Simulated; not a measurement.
Molecular dynamics of Yb8Si16HC

input.yaml

```yaml
crystal:
  lattice:
    - [8.171605, 0.0, 0.0]
    - [-4.085802, 7.076817, 0.0]
    - [0.0, 0.0, 21.168228]
  atoms:
    - { symbol: Yb, position: [0.0, 0.0, 0.0472406] }
    - { symbol: Si, position: [0.3333333, 0.1666667, 0.1443709] }
    - { symbol: Si, position: [0.1666667, 0.3333333, 0.1443709] }
    - { symbol: Yb, position: [0.0, 0.0, 0.2415012] }
    - { symbol: Si, position: [0.3333333, 0.1666667, 0.3386315] }
    - { symbol: Si, position: [0.1666667, 0.3333333, 0.3386315] }
    - { symbol: Yb, position: [0.0, 0.5, 0.0472406] }
    - { symbol: Si, position: [0.3333333, 0.6666667, 0.1443709] }
    - { symbol: Si, position: [0.1666667, 0.8333333, 0.1443709] }
    - { symbol: Yb, position: [0.0, 0.5, 0.2415012] }
    - { symbol: Si, position: [0.3333333, 0.6666667, 0.3386315] }
    - { symbol: Si, position: [0.1666667, 0.8333333, 0.3386315] }
    - { symbol: Yb, position: [0.5, 0.0, 0.0472406] }
    - { symbol: Si, position: [0.8333333, 0.1666667, 0.1443709] }
    - { symbol: Si, position: [0.6666667, 0.3333333, 0.1443709] }
    - { symbol: Yb, position: [0.5, 0.0, 0.2415012] }
    - { symbol: Si, position: [0.8333333, 0.1666667, 0.3386315] }
    - { symbol: Si, position: [0.6666667, 0.3333333, 0.3386315] }
    - { symbol: Yb, position: [0.5, 0.5, 0.0472406] }
    - { symbol: Si, position: [0.8333333, 0.6666667, 0.1443709] }
    - { symbol: Si, position: [0.6666667, 0.8333333, 0.1443709] }
    - { symbol: Yb, position: [0.5, 0.5, 0.2415012] }
    - { symbol: Si, position: [0.8333333, 0.6666667, 0.3386315] }
    - { symbol: Si, position: [0.6666667, 0.8333333, 0.3386315] }
    - { symbol: C, position: [0.238724, 0.0076817, 0.5023185] }
    - { symbol: H, position: [0.236661, 0.0125023, 0.5542831] }
basis:
  ecutwfc: 420.0
kpoints:
  mp_grid: { grid: [2, 2, 1] }
hamiltonian:
  xc: pbesol
scf:
  occupations: { method: fermi_dirac, width: 0.05 }
  lower_state_search: "off"
md:
  timestep: 0.5
  n_steps: 200
  ensemble: nve
  initial_velocities: zero
  seed: 413879
  initial_site_velocities:
    - { site: 24, velocity: [0.008328, 0.0, -0.022881] }
    - { site: 25, velocity: [0.008328, 0.0, -0.022881] }
  constraints: [{ sites: [0, 6, 12, 18] }]
```

Run as:

```bash
$ dft run input.yaml --threads 4 --pin off --max-ram 10240MiB --backend cpu --events-out ev --progress --plain --runs-dir out
```

It starts from an unrelaxed structure (largest force component 1.55 eV/Å).

Output, in part (step lines):

```
md step     0: t =     0.00 fs  T =   140.7 K  F+E_penalty+E_count = -119613.99328514 eV  E_kin = 0.400004 eV  conserved = -119613.59328083 eV  (48 SCF iters)
md step     1: t =     0.50 fs  T =   143.1 K  F+E_penalty+E_count = -119614.00016001 eV  E_kin = 0.406847 eV  conserved = -119613.59331327 eV  (14 SCF iters)
md step     2: t =     1.00 fs  T =   146.5 K  F+E_penalty+E_count = -119614.00997191 eV  E_kin = 0.416573 eV  conserved = -119613.59339921 eV  (17 SCF iters)
md step     3: t =     1.50 fs  T =   150.5 K  F+E_penalty+E_count = -119614.02136671 eV  E_kin = 0.427861 eV  conserved = -119613.59350615 eV  (16 SCF iters)
md step     4: t =     2.00 fs  T =   154.4 K  F+E_penalty+E_count = -119614.03264363 eV  E_kin = 0.439046 eV  conserved = -119613.59359804 eV  (17 SCF iters)
md step     5: t =     2.50 fs  T =   157.8 K  F+E_penalty+E_count = -119614.04231583 eV  E_kin = 0.448666 eV  conserved = -119613.59364952 eV  (10 SCF iters)
md step     6: t =     3.00 fs  T =   160.3 K  F+E_penalty+E_count = -119614.04951905 eV  E_kin = 0.455868 eV  conserved = -119613.59365139 eV  (10 SCF iters)
md step     7: t =     3.50 fs  T =   162.0 K  F+E_penalty+E_count = -119614.05416033 eV  E_kin = 0.460551 eV  conserved = -119613.59360977 eV  (12 SCF iters)
[... lines left out ...]
```

The steps, from the saved trajectory:

```csv
time (fs),T (K),potential energy less start (eV),conserved less start (meV/atom)
0,141,0.000,0.00
3,160,-0.056,-0.01
6,167,-0.076,0.00
9,193,-0.149,-0.01
12,209,-0.193,0.00
15,244,-0.295,-0.01
18,275,-0.381,0.00
21,330,-0.538,-0.01
24,393,-0.717,0.00
27,494,-1.004,0.00
30,628,-1.386,0.01
33,843,-1.997,0.01
36,1160,-2.897,0.02
39,1585,-4.109,-0.02
42,1992,-5.268,-0.09
45,2097,-5.568,-0.22
48,1481,-3.815,-0.12
51,742,-1.706,0.10
54,840,-1.987,0.02
57,1448,-3.721,-0.13
60,1799,-4.720,-0.11
63,1792,-4.697,-0.06
66,1587,-4.114,-0.04
69,1315,-3.340,-0.02
72,1067,-2.635,-0.01
75,864,-2.057,0.00
78,729,-1.673,0.00
81,680,-1.534,0.00
84,704,-1.602,-0.01
87,765,-1.776,-0.01
90,847,-2.010,-0.01
93,956,-2.319,-0.02
96,1077,-2.664,-0.03
99,1155,-2.885,-0.04
```

All steps were run. The conserved energy stayed within 0.25 meV per atom of its start (net change -0.046 meV per atom), so the integration is sound. A run of 0.1 ps of so small a system gives no equilibrium averages. Limits of this set-up: coarse k mesh, slab without dipole correction, odd electron count without spin.

Mean squared displacements from the first frame to the last: Yb 0.01 Å², Si 0.12 Å², C 9.03 Å², H 20.15 Å².

Last frame:

```xyz
26
Lattice="8.1716 0.0000 0.0000 -4.0858 7.0768 0.0000 0.0000 0.0000 21.1682" Properties=species:S:1:pos:R:3
Yb 0.000 0.000 1.000
Si 2.044 1.181 3.032
Si 0.004 2.349 3.018
Yb -0.005 -0.001 5.030
Si 2.169 1.956 7.333
Si -0.281 2.394 7.050
Yb -2.043 3.538 1.000
Si -0.006 4.724 3.027
Si -2.043 5.895 3.028
Yb -2.038 3.527 4.978
Si 0.211 4.612 6.987
Si -1.957 5.024 7.184
Yb 4.086 0.000 1.000
Si 6.131 1.181 2.979
Si 4.078 2.353 3.029
Yb 4.085 0.000 5.047
Si 6.078 1.118 7.118
Si 4.309 2.474 6.964
Yb 2.043 3.538 1.000
Si 4.087 4.729 3.016
Si 2.047 5.896 2.970
Yb 2.047 3.546 4.992
Si 3.776 4.688 7.067
Si 1.981 5.953 7.131
C 2.742 0.350 7.759
H 3.796 0.013 7.673
```

Run time: 35 min on 4 threads of Intel(R) Xeon(R) Platinum 8259CL CPU @ 2.50GHz (Skylake/Cascade Lake), with other jobs on the host, peak memory 4.2 GiB.
